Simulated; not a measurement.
# Al7C: a trial structure relaxed, part 2 of 4

The task: take a trial cell of Al7C to zero force and stress.

DFT PBE, scalar-relativistic, plane waves, PAW.

## 4. Rough relaxation on the coarse mesh

File input.yaml:

```yaml
crystal:
  lattice:
    - [5.41417668, 0.0, 0.0]
    - [0.0, 5.41417668, 0.0]
    - [0.0, 0.0, 5.41417668]
  atoms:
    - { symbol: Al, position: [0.25261521, 0.25261521, 0.25261521] }
    - { symbol: Al, position: [0.0, 0.5, 0.5] }
    - { symbol: Al, position: [0.5, 0.5, 0.0] }
    - { symbol: Al, position: [0.5, 0.0, 0.5] }
    - { symbol: Al, position: [0.74738479, 0.25261521, 0.74738479] }
    - { symbol: Al, position: [0.74738479, 0.74738479, 0.25261521] }
    - { symbol: Al, position: [0.25261521, 0.74738479, 0.74738479] }
    - { symbol: C, position: [0.0, 0.0, 0.0] }
basis:
  ecutwfc: 420
kpoints:
  mp_grid: { grid: [4, 4, 4] }
hamiltonian:
  xc: pbe
scf:
  occupations: { method: gaussian, width: 0.1 }
  lower_state_search: "off"
output:
  forces: true
  stress: true
  eigenvalues: true
relax:
  adjacent_minimum: "off"
  f_tol: 0.04
  max_steps: 70
  cell: { stress_tol: 0.4 }
```

Run with:

```
$ dft run input.yaml --threads 1 --pin off --max-ram 2048MiB --backend cpu --events-out ev --progress --plain --runs-dir out
```

Log:

```text
Warning: RAYON_NUM_THREADS=1 ignored (pool sized by the plan → 1); use --threads N
Engine: dft, aarch64-unknown-linux-gnu
Pseudopotentials: kind: paw
Pseudopotential: Al, paw, valence charge 3, recommended cutoff 420 eV (normal), Al.paw
Pseudopotential: C, paw, valence charge 4, recommended cutoff 420 eV (normal), C.paw
Functional definition: PBE
  parameter kappa = 0.804
  parameter beta = 0.06672455060314922
  exchange = pbe_x(kappa = kappa, mu = beta*pi^2/3)
  correlation = pbe_c(beta = beta)
Crystal: 8 atoms, lattice volume = 158.707 Å³
Basis set: ecut = 420 eV, 3071 PW (Γ), exchange–correlation on 80×80×80 points (8 copies of the dense FFT grid, shifted against one another)
Bands: 21, of which v1, the nominal top of the filled ones, is band 13 counted from 1 (12 counted from 0)
Symmetry: 24 space group operations
Space group: P-43m (ITA 215), of the structure as read, at distance tolerance 5.4e-5 Å
k-points: 10 of 64 (time reversal used)
Non-local potential: Al, projectors of the file, l = 0: 2, l = 1: 2, l = 2: 1
Non-local potential: C, projectors of the file, l = 0: 2, l = 1: 2, l = 2: 1
PAW form: soft (Blöchl's): semilocal exchange-correlation on the pseudo side does not see the compensation charge
PAW one-centre angular grid: Al, 110 points (default); XC on 64 Gauss nodes
PAW one-centre angular grid: C, 110 points (default); XC on 64 Gauss nodes
Initial density: superposition of atomic densities (neutral atoms: chi_scale 0, normalization atom), corrected by the library's trained network
Initial wavefunctions: pseudopotential atomic-orbital guess
Functional: x = pbe(κ = 0.804, μ = 0.2195149727645171), c = pbe(β = 0.06672455060314922)
SCF iter   1: F=—  HF=-4002.916714 eV  |F-HF|=—  |Δ(HF+E_count)|=         —  Δρ=6.48e-3  dr2=2.18e-1  ethr=1.77e-3  ⟨swp⟩=7.5  Hψ=1328  notcnv=0  defer=2
preconditioner: auto → Resta (q_TF=auto, 2.005 Å⁻¹)  ε∞=6.3  [insulator: Δε(μ)=0.118 eV  Ē_g=6.414 eV  σ=0.100 eV  W_gap=0.55  n_scr=18 (ndim 8)  ℏωp=14.7 eV  f_vac=0.000  D(μ)=7.22/eV (n_scr^D=80)  ε∞_Penn≈6.3]
SCF iter   2: F=—  HF=-4002.898516 eV  |F-HF|=—  |Δ(HF+E_count)|=   1.82e-2  Δρ=1.85e-3  dr2=1.76e-2  ethr=8.74e-4  ⟨swp⟩=1.0  Hψ=290  notcnv=0  defer=2
preconditioner: auto → Kerker (q_TF=auto, 2.005 Å⁻¹)  [metal: Δε(μ)=0.073 eV  Ē_g=6.400 eV  σ=0.100 eV  W_gap=0.38  n_scr=18 (ndim 8)  ℏωp=14.7 eV  f_vac=0.000  D(μ)=8.28/eV (n_scr^D=80)]
SCF iter   3: F=—  HF=-4002.897220 eV  |F-HF|=—  |Δ(HF+E_count)|=   1.30e-3  Δρ=3.46e-4  dr2=2.36e-4  ethr=7.03e-5  ⟨swp⟩=1.1  Hψ=172  notcnv=0  defer=2
SCF iter   4: F=—  HF=-4002.897372 eV  |F-HF|=—  |Δ(HF+E_count)|=   1.52e-4  Δρ=6.68e-5  dr2=1.35e-5  ethr=9.46e-7  ⟨swp⟩=2.6  Hψ=302  notcnv=0  defer=2
SCF iter   5: F=—  HF=-4002.897510 eV  |F-HF|=—  |Δ(HF+E_count)|=   1.38e-4  Δρ=1.99e-5  dr2=7.49e-7  ethr=5.41e-8  ⟨swp⟩=2.9  Hψ=315  notcnv=0  defer=2
SCF iter   6: F=-4002.897510 eV  HF=-4002.897510 eV  |F-HF|=4.62e-9  |Δ(HF+E_count)|=   4.40e-7  Δρ=2.79e-6  dr2=2.18e-8  ethr=4.00e-10  ⟨swp⟩=9.3  Hψ=1079  notcnv=0
SCF 1 converged in 6 iterations: F = -4002.897510 eV  dr2 = 2.18e-8
relax step   1: F+E_penalty+E_count = -4002.89751031 eV  Δ(F+E_penalty+E_count) = +0.000e0 eV  max|allowed force component| = 2.454e0 eV/Å  Δτ_max = 0.0000 Å  P = +12.962 GPa  Ω = 158.707 Å³  (6 SCF iters, dr2 threshold 1.00e-7 eV, accepted)
Crystal: 8 atoms, lattice volume = 165.522 Å³
Basis set: ecut = 420 eV, 3239 PW (Γ), exchange–correlation on 80×80×80 points (8 copies of the dense FFT grid, shifted against one another)
Initial density: handed on by an earlier stage of this run
Initial wavefunctions: those handed on with the density
SCF iter   1: F=—  HF=-4007.052908 eV  |F-HF|=—  |Δ(HF+E_count)|=         —  Δρ=2.75e-2  dr2=3.21e0  ethr=3.10e-3  ⟨swp⟩=7.8  Hψ=1166  notcnv=0  defer=1
preconditioner: auto → Resta (q_TF=auto, 1.991 Å⁻¹)  ε∞=5.8  [insulator: Δε(μ)=0.137 eV  Ē_g=6.556 eV  σ=0.100 eV  W_gap=0.56  n_scr=26 (ndim 8)  ℏωp=14.4 eV  f_vac=0.000  D(μ)=4.18/eV (n_scr^D=26)  ε∞_Penn≈5.8]
SCF iter   2: F=—  HF=-4006.672905 eV  |F-HF|=—  |Δ(HF+E_count)|=   3.80e-1  Δρ=1.81e-2  dr2=9.80e-1  ethr=3.10e-3  ⟨swp⟩=2.9  Hψ=488  notcnv=0  defer=29
SCF iter   3: F=—  HF=-4006.549600 eV  |F-HF|=—  |Δ(HF+E_count)|=   1.23e-1  Δρ=3.85e-3  dr2=4.14e-2  ethr=3.10e-3  ⟨swp⟩=2.0  Hψ=290  notcnv=0  defer=30
SCF iter   4: F=—  HF=-4006.546166 eV  |F-HF|=—  |Δ(HF+E_count)|=   3.43e-3  Δρ=2.45e-3  dr2=3.31e-2  ethr=1.66e-4  ⟨swp⟩=2.6  Hψ=332  notcnv=0  defer=32
SCF iter   5: F=—  HF=-4006.542363 eV  |F-HF|=—  |Δ(HF+E_count)|=   3.80e-3  Δρ=9.60e-4  dr2=5.51e-3  ethr=1.32e-4  ⟨swp⟩=1.0  Hψ=211  notcnv=0  defer=32
SCF iter   6: F=—  HF=-4006.541588 eV  |F-HF|=—  |Δ(HF+E_count)|=   7.75e-4  Δρ=2.89e-4  dr2=4.94e-4  ethr=2.21e-5  ⟨swp⟩=1.0  Hψ=176  notcnv=0  defer=32
SCF iter   7: F=—  HF=-4006.541670 eV  |F-HF|=—  |Δ(HF+E_count)|=   8.24e-5  Δρ=6.22e-5  dr2=2.49e-5  ethr=1.98e-6  ⟨swp⟩=1.4  Hψ=210  notcnv=0  defer=34
SCF iter   8: F=-4006.541667 eV  HF=-4006.541668 eV  |F-HF|=4.61e-7  |Δ(HF+E_count)|=   2.51e-6  Δρ=9.00e-6  dr2=5.37e-7  ethr=3.20e-9  ⟨swp⟩=9.8  Hψ=1257  notcnv=0
SCF 2 converged in 8 iterations: F = -4006.541667 eV  dr2 = 5.37e-7
relax step   2: F+E_penalty+E_count = -4006.54166747 eV  Δ(F+E_penalty+E_count) = -3.644e0 eV  max|allowed force component| = 2.209e0 eV/Å  Δτ_max = 0.1970 Å  P = +5.150 GPa  Ω = 165.522 Å³  energy of the carried Pulay correction = -3.106e-3 eV  (8 SCF iters, dr2 threshold 8.00e-7 eV, accepted)
Crystal: 8 atoms, lattice volume = 166.547 Å³
SCF iter   1: F=—  HF=-4009.462460 eV  |F-HF|=—  |Δ(HF+E_count)|=         —  Δρ=2.58e-2  dr2=2.11e0  ethr=3.10e-3  ⟨swp⟩=8.9  Hψ=1233  notcnv=0
preconditioner: auto → Resta (q_TF=auto, 1.989 Å⁻¹)  ε∞=5.5  [insulator: Δε(μ)=0.211 eV  Ē_g=6.748 eV  σ=0.100 eV  W_gap=0.86  n_scr=26 (ndim 8)  ℏωp=14.4 eV  f_vac=0.000  D(μ)=1.60/eV (n_scr^D=6)  ε∞_Penn≈5.5]
SCF iter   2: F=—  HF=-4009.082411 eV  |F-HF|=—  |Δ(HF+E_count)|=   3.80e-1  Δρ=7.86e-3  dr2=1.22e-1  ethr=3.10e-3  ⟨swp⟩=2.5  Hψ=473  notcnv=0  defer=26
SCF iter   3: F=—  HF=-4009.062495 eV  |F-HF|=—  |Δ(HF+E_count)|=   1.99e-2  Δρ=2.89e-3  dr2=1.25e-2  ethr=4.86e-4  ⟨swp⟩=2.0  Hψ=336  notcnv=0  defer=28
SCF iter   4: F=—  HF=-4009.062519 eV  |F-HF|=—  |Δ(HF+E_count)|=   2.43e-5  Δρ=3.57e-4  dr2=3.91e-4  ethr=5.01e-5  ⟨swp⟩=2.2  Hψ=280  notcnv=0  defer=28
SCF iter   5: F=—  HF=-4009.062489 eV  |F-HF|=—  |Δ(HF+E_count)|=   2.96e-5  Δρ=8.03e-5  dr2=1.67e-5  ethr=1.56e-6  ⟨swp⟩=2.4  Hψ=296  notcnv=0  defer=28
SCF iter   6: F=-4009.062489 eV  HF=-4009.062489 eV  |F-HF|=1.60e-7  |Δ(HF+E_count)|=   1.23e-8  Δρ=1.22e-5  dr2=5.50e-7  ethr=3.20e-9  ⟨swp⟩=9.3  Hψ=1270  notcnv=0
SCF 3 converged in 6 iterations: F = -4009.062489 eV  dr2 = 5.50e-7
relax step   3: F+E_penalty+E_count = -4009.06248903 eV  Δ(F+E_penalty+E_count) = -2.521e0 eV  max|allowed force component| = 1.209e0 eV/Å  Δτ_max = 0.1950 Å  P = +3.023 GPa  Ω = 166.547 Å³  energy of the carried Pulay correction = -3.561e-3 eV  (6 SCF iters, dr2 threshold 8.00e-7 eV, accepted)
Crystal: 8 atoms, lattice volume = 168.650 Å³
Basis set: ecut = 420 eV, 3287 PW (Γ), exchange–correlation on 80×80×80 points (8 copies of the dense FFT grid, shifted against one another)
SCF iter   1: F=—  HF=-4009.732955 eV  |F-HF|=—  |Δ(HF+E_count)|=         —  Δρ=2.73e-2  dr2=1.77e0  ethr=3.10e-3  ⟨swp⟩=9.0  Hψ=1279  notcnv=0
preconditioner: auto → Resta (q_TF=auto, 1.985 Å⁻¹)  ε∞=5.2  [insulator: Δε(μ)=0.244 eV  Ē_g=6.989 eV  σ=0.100 eV  W_gap=0.89  n_scr=26 (ndim 8)  ℏωp=14.3 eV  f_vac=0.000  D(μ)=0.56/eV (n_scr^D=0)  ε∞_Penn≈5.2]
SCF iter   2: F=—  HF=-4009.330517 eV  |F-HF|=—  |Δ(HF+E_count)|=   4.02e-1  Δρ=4.90e-3  dr2=3.43e-2  ethr=3.10e-3  ⟨swp⟩=2.5  Hψ=472  notcnv=0  defer=24
SCF iter   3: F=—  HF=-4009.327857 eV  |F-HF|=—  |Δ(HF+E_count)|=   2.66e-3  Δρ=2.82e-3  dr2=1.12e-2  ethr=1.37e-4  ⟨swp⟩=2.0  Hψ=279  notcnv=0  defer=28
SCF iter   4: F=—  HF=-4009.327674 eV  |F-HF|=—  |Δ(HF+E_count)|=   1.83e-4  Δρ=8.88e-4  dr2=1.20e-3  ethr=4.50e-5  ⟨swp⟩=1.0  Hψ=181  notcnv=0  defer=28
SCF iter   5: F=—  HF=-4009.327642 eV  |F-HF|=—  |Δ(HF+E_count)|=   3.16e-5  Δρ=1.37e-4  dr2=3.09e-5  ethr=4.82e-6  ⟨swp⟩=2.0  Hψ=284  notcnv=0  defer=28
SCF iter   6: F=—  HF=-4009.327627 eV  |F-HF|=—  |Δ(HF+E_count)|=   1.58e-5  Δρ=1.31e-5  dr2=4.17e-7  ethr=3.20e-9  ⟨swp⟩=9.1  Hψ=1347  notcnv=0
SCF iter   7: F=-4009.327627 eV  HF=-4009.327627 eV  |F-HF|=3.09e-9  |Δ(HF+E_count)|=   4.79e-8  Δρ=1.71e-6  dr2=7.26e-9  ethr=1.67e-9  ⟨swp⟩=2.0  Hψ=636  notcnv=0
SCF 4 converged in 7 iterations: F = -4009.327627 eV  dr2 = 7.26e-9
relax step   4: F+E_penalty+E_count = -4009.32762662 eV  Δ(F+E_penalty+E_count) = -2.651e-1 eV  max|allowed force component| = 1.187e0 eV/Å  Δτ_max = 0.1950 Å  P = +4.888 GPa  Ω = 168.650 Å³  energy of the carried Pulay correction = -4.488e-3 eV  (7 SCF iters, dr2 threshold 8.00e-7 eV, accepted)
Crystal: 8 atoms, lattice volume = 175.651 Å³
Basis set: ecut = 420 eV, 3407 PW (Γ), exchange–correlation on 80×80×80 points (8 copies of the dense FFT grid, shifted against one another)
SCF iter   1: F=—  HF=-4009.876437 eV  |F-HF|=—  |Δ(HF+E_count)|=         —  Δρ=1.68e-2  dr2=8.18e-1  ethr=3.10e-3  ⟨swp⟩=7.7  Hψ=1097  notcnv=0
preconditioner: auto → Kerker (q_TF=auto, 1.971 Å⁻¹)  [metal: Δε(μ)=0.069 eV  Ē_g=6.429 eV  σ=0.100 eV  W_gap=0.34  n_scr=26 (ndim 8)  ℏωp=14.0 eV  f_vac=0.000  D(μ)=3.59/eV (n_scr^D=18)]
SCF iter   2: F=—  HF=-4009.711723 eV  |F-HF|=—  |Δ(HF+E_count)|=   1.65e-1  Δρ=2.22e-3  dr2=7.27e-3  ethr=3.10e-3  ⟨swp⟩=2.0  Hψ=446  notcnv=0  defer=11
preconditioner: auto → Resta (q_TF=auto, 1.971 Å⁻¹)  ε∞=5.6  [insulator: Δε(μ)=0.193 eV  Ē_g=6.536 eV  σ=0.100 eV  W_gap=0.80  n_scr=26 (ndim 8)  ℏωp=14.0 eV  f_vac=0.000  D(μ)=1.55/eV (n_scr^D=6)  ε∞_Penn≈5.6]
SCF iter   3: F=—  HF=-4009.711557 eV  |F-HF|=—  |Δ(HF+E_count)|=   1.66e-4  Δρ=1.22e-3  dr2=2.20e-3  ethr=2.91e-5  ⟨swp⟩=1.2  Hψ=199  notcnv=0  defer=18
SCF iter   4: F=—  HF=-4009.711623 eV  |F-HF|=—  |Δ(HF+E_count)|=   6.66e-5  Δρ=1.20e-4  dr2=3.62e-5  ethr=8.79e-6  ⟨swp⟩=2.0  Hψ=297  notcnv=0  defer=18
SCF iter   5: F=—  HF=-4009.711918 eV  |F-HF|=—  |Δ(HF+E_count)|=   2.95e-4  Δρ=2.25e-5  dr2=1.57e-6  ethr=1.45e-7  ⟨swp⟩=3.0  Hψ=343  notcnv=0  defer=18
SCF iter   6: F=-4009.711920 eV  HF=-4009.711919 eV  |F-HF|=1.44e-7  |Δ(HF+E_count)|=   8.93e-7  Δρ=7.02e-6  dr2=1.52e-7  ethr=3.20e-9  ⟨swp⟩=9.6  Hψ=1172  notcnv=0
SCF 5 converged in 6 iterations: F = -4009.711920 eV  dr2 = 1.52e-7
relax step   5: F+E_penalty+E_count = -4009.71191953 eV  Δ(F+E_penalty+E_count) = -3.843e-1 eV  max|allowed force component| = 5.420e-2 eV/Å  Δτ_max = 0.0742 Å  P = +0.488 GPa  Ω = 175.651 Å³  energy of the carried Pulay correction = -7.489e-3 eV  (6 SCF iters, dr2 threshold 8.00e-7 eV, accepted)
Crystal: 8 atoms, lattice volume = 176.608 Å³
iter 1 solved again at ethr=5.39e-7 eV; its pass at ethr=3.10e-3 eV (dr2=1.35e-4 eV) is discarded
SCF iter   1: F=—  HF=-4009.714376 eV  |F-HF|=—  |Δ(HF+E_count)|=         —  Δρ=2.15e-4  dr2=1.45e-4  ethr=5.39e-7  ⟨swp⟩=2.6  Hψ=1257  notcnv=0
preconditioner: auto → Resta (q_TF=auto, 1.970 Å⁻¹)  ε∞=5.6  [insulator: Δε(μ)=0.196 eV  Ē_g=6.523 eV  σ=0.100 eV  W_gap=0.80  n_scr=26 (ndim 8)  ℏωp=14.0 eV  f_vac=0.000  D(μ)=1.41/eV (n_scr^D=6)  ε∞_Penn≈5.6]
SCF iter   2: F=—  HF=-4009.714624 eV  |F-HF|=—  |Δ(HF+E_count)|=   2.48e-4  Δρ=1.32e-4  dr2=2.94e-5  ethr=5.39e-7  ⟨swp⟩=2.2  Hψ=305  notcnv=0
SCF iter   3: F=—  HF=-4009.714621 eV  |F-HF|=—  |Δ(HF+E_count)|=   2.27e-6  Δρ=5.22e-5  dr2=8.27e-6  ethr=1.18e-7  ⟨swp⟩=2.2  Hψ=317  notcnv=0
SCF iter   4: F=-4009.714621 eV  HF=-4009.714621 eV  |F-HF|=1.16e-7  |Δ(HF+E_count)|=   1.82e-8  Δρ=8.97e-6  dr2=2.02e-7  ethr=2.38e-9  ⟨swp⟩=3.7  Hψ=873  notcnv=0
SCF 6 converged in 4 iterations: F = -4009.714621 eV  dr2 = 2.02e-7
relax step   6: F+E_penalty+E_count = -4009.71462140 eV  Δ(F+E_penalty+E_count) = -2.702e-3 eV  max|allowed force component| = 2.169e-2 eV/Å  Δτ_max = 0.0037 Å  P = +0.216 GPa  Ω = 176.608 Å³  energy of the carried Pulay correction = -7.889e-3 eV  (4 SCF iters, dr2 threshold 5.94e-7 eV, accepted)
Initial wavefunctions: pseudopotential atomic-orbital guess (no wavefunctions were taken with the density)
iter 1 solved again at ethr=4.64e-7 eV; its pass at ethr=3.10e-3 eV (dr2=1.16e-4 eV) is discarded
SCF iter   1: F=—  HF=-4009.728346 eV  |F-HF|=—  |Δ(HF+E_count)|=         —  Δρ=2.28e-4  dr2=1.74e-5  ethr=4.64e-7  ⟨swp⟩=2.8  Hψ=1811  notcnv=0
preconditioner: auto → Resta (q_TF=auto, 1.970 Å⁻¹)  ε∞=5.6  [insulator: Δε(μ)=0.196 eV  Ē_g=6.525 eV  σ=0.100 eV  W_gap=0.80  n_scr=26 (ndim 8)  ℏωp=14.0 eV  f_vac=0.000  D(μ)=1.40/eV (n_scr^D=6)  ε∞_Penn≈5.6]
SCF iter   2: F=—  HF=-4009.728670 eV  |F-HF|=—  |Δ(HF+E_count)|=   3.24e-4  Δρ=1.15e-4  dr2=3.49e-6  ethr=6.97e-8  ⟨swp⟩=2.0  Hψ=319  notcnv=0
SCF iter   3: F=—  HF=-4009.728692 eV  |F-HF|=—  |Δ(HF+E_count)|=   2.12e-5  Δρ=4.43e-5  dr2=4.99e-7  ethr=1.40e-8  ⟨swp⟩=2.1  Hψ=307  notcnv=0
SCF iter   4: F=—  HF=-4009.728695 eV  |F-HF|=—  |Δ(HF+E_count)|=   3.02e-6  Δρ=2.06e-6  dr2=8.41e-9  ethr=2.00e-9  ⟨swp⟩=2.0  Hψ=333  notcnv=0
SCF iter   5: F=-4009.728695 eV  HF=-4009.728695 eV  |F-HF|=1.93e-10  |Δ(HF+E_count)|=   6.07e-9  Δρ=3.57e-7  dr2=5.01e-10  ethr=2.05e-11  ⟨swp⟩=5.0  Hψ=802  notcnv=0
SCF 7 converged in 5 iterations: F = -4009.728695 eV  dr2 = 5.01e-10
relax step   7: F+E_penalty+E_count = -4009.72869468 eV  Δ(F+E_penalty+E_count) = -1.407e-2 eV  max|allowed force component| = 2.154e-2 eV/Å  Δτ_max = 0.0000 Å  P = +0.330 GPa  Ω = 176.608 Å³  stress off target by 3.30e-1 GPa  SCF on the basis re-selected at this cell (its energy is not comparable with the rows above)  (5 SCF iters)
basis re-selected at this cell: Δ(F+E_penalty+E_count) = -1.407e-2 eV, ΔP = +0.114 GPa vs the last step (what re-selecting the basis moved, of the pressure what is left beyond the Pulay correction that the steps carried, after the strain that the cell walked since its last selection, with what the two solves' SCF thresholds leave and, on support functions, any second-order correction that the steps lacked; it is no measure of the basis error at this ecutwfc). This SCF's stress stands 3.30e-1 GPa from its target on what of the cell is left free (relax.cell.stress_tol is 4.00e-1 GPa) and its largest allowed force component is 2.15e-2 eV/Å (relax.f_tol is 4.00e-2 eV/Å): within both
SCF converged after 5 iterations
Free energy (F): -4009.728695 eV
Harris-Foulkes:  -4009.728695 eV  (|F-HF|=1.93e-10)
Internal energy: -4009.721696 eV  (E = F + TS)
E sigma→0 (E₀):  -4009.725195 eV
Entropy (-TS):   -0.006999 eV (-0.875 meV/atom)
Fermi energy:    4.124220 eV
--- Per-component energies (eV) ---
  E_band       = 2.410083
  E_kinetic    = 235.104255
  E_local      = -261.780803  (includes V_loc(G=0)·N_el)
  E_nonlocal   = 103.634237
  E_hartree    = 104.355996
  E_xc         = -317.541010
  E_vxc        = -250.455894  (∫ρ·V_xc dr)
  E_paw        = -3371.207983  (= ΣΔE_a)
  E_vpaw       = -32.804015  (= ΣTr[D̂ρ^β])
  E_aug_tail   = -0.000009  (compensation charges beyond the density's cutoff)
  E_ewald      = -502.286379
  E_smearing   = -0.006999  (= −TS)
  E_closure    = 0.000000  (closes the sum)
  Σ components = -4009.728695   (vs F -4009.728695, Δ=0.00e0)
--- Forces (eV/Å), atoms counted from 1 ---
  atom   1  Al    -0.02154029    -0.02154029    -0.02154029
  atom   2  Al    -0.00000000     0.00000000    -0.00000000
  atom   3  Al     0.00000000     0.00000000    -0.00000000
  atom   4  Al    -0.00000000     0.00000000    -0.00000000
  atom   5  Al     0.02154029    -0.02154029     0.02154029
  atom   6  Al     0.02154029     0.02154029    -0.02154029
  atom   7  Al    -0.02154029     0.02154029     0.02154029
  atom   8  C      0.00000000     0.00000000     0.00000000
  max |Σ_I F_I| component: 3.99e-17 eV/Å
--- Stress (GPa, compression-positive) ---
        0.329690       0.000000       0.000000
        0.000000       0.329690       0.000000
        0.000000       0.000000       0.329690
  P = ⅓ Tr σ = 0.3297 GPa (3.297 kbar)
--- Band table (eV; the first three rows and the last of 10) ---
  k-point 0: bands = ["-7.2943", "-3.1041", "-0.8856", "-0.8856", "-0.8856", "-0.1609", "-0.1609", "2.1917", "2.1917", "2.1917", "3.9392", "3.9392", "3.9392", "5.4267", "5.7987", "5.7987", "6.2868", "6.2868", "6.2868", "6.7244", "6.7244"]
  k-point 1: bands = ["-7.2469", "-3.1679", "-1.6258", "-0.7680", "-0.7680", "0.0197", "0.8194", "1.9223", "1.9223", "2.1572", "2.8893", "3.7258", "3.7258", "5.3548", "5.8983", "5.9601", "5.9601", "6.4670", "7.1107", "7.4204", "7.5492"]
  k-point 2: bands = ["-7.1967", "-3.2711", "-1.9083", "-0.6259", "-0.6259", "0.2714", "0.9614", "1.6015", "1.6015", "2.1632", "3.1870", "3.7129", "3.7129", "4.0531", "5.5209", "5.5209", "6.5303", "6.5804", "7.9329", "8.2553", "8.6595"]
  k-point 9: bands = ["-7.0744", "-1.8991", "-1.8991", "-1.8991", "-0.8657", "-0.8657", "-0.8657", "0.4754", "3.0039", "3.0039", "3.0039", "4.7915", "5.8366", "5.8366", "5.8366", "6.4964", "6.4964", "8.4500", "8.4500", "8.5793", "8.5793"]
--- Relaxed structure (6 steps of the walk, 6 accepted, 1 SCFs on fresh bases) ---
  F+E_penalty+E_count = -4009.72869468 eV   max|allowed force component| = 2.154e-2 eV/Å   (the final SCF, on the basis selected at the relaxed cell)
  cell:  # Å, volume = 176.6085 Å³
    - [5.610529447037009, 0.0, 1.5086940178243151e-33]
    - [2.0543252740130515e-33, 5.610529447037009, -3.145636681111505e-33]
    - [9.951133983253534e-34, -3.145635982107203e-33, 5.610529447037009]
  atoms:
    - { symbol: Al, position: [0.1975391755479251, 0.1975391755479251, 0.1975391755479251] }
    - { symbol: Al, position: [-1.6220448862656232e-18, 0.49999999999999994, 0.49999999999999994] }
    - { symbol: Al, position: [0.49999999999999994, 0.49999999999999994, 6.508204790571944e-19] }
    - { symbol: Al, position: [0.49999999999999994, 4.276423536147513e-50, 0.49999999999999994] }
    - { symbol: Al, position: [0.8024608244520748, 0.1975391755479251, 0.8024608244520748] }
    - { symbol: Al, position: [0.8024608244520748, 0.8024608244520748, 0.1975391755479251] }
    - { symbol: Al, position: [0.19753917554792513, 0.8024608244520748, 0.8024608244520747] }
    - { symbol: C, position: [-1.622044886265621e-18, 7.418412301374843e-68, 6.508204790571944e-19] }
```

It took 26 s on 1 thread of Arm Neoverse V1, shared host; peak memory 0.33 GiB.

Relaxation path:

```csv
step,E - E(step 1) (eV/cell),largest force component (eV/Å),pressure (GPa),volume (Å³)
1,0.0000,2.4544,12.96,158.71
2,-3.6442,2.2089,5.15,165.52
3,-6.1650,1.2086,3.02,166.55
4,-6.4301,1.1875,4.89,168.65
5,-6.8144,0.0542,0.49,175.65
6,-6.8171,0.0217,0.22,176.61
7,-6.8312,0.0215,0.33,176.61
```

Step 1 is the start. Step 7 repeats the geometry before it on a plane-wave basis chosen anew for that cell, so its energy need not be comparable with the rows above.

|  | before | after | change |
| --- | --- | --- | --- |
| a (Å) | 5.414 | 5.611 | +3.6 % |
| b (Å) | 5.414 | 5.611 | +3.6 % |
| c (Å) | 5.414 | 5.611 | +3.6 % |
| volume (Å³/atom) | 19.84 | 22.08 | +11.3 % |
| shortest distance (Å) | 2.336 | 1.920 | -17.8 % |
| space group (0.01 Å) | P-43m | P-43m | same |

Forces and stress were held to the start's 24 operations: a distortion of lower symmetry was not tested.

(Part 2 of 4 ends here.)
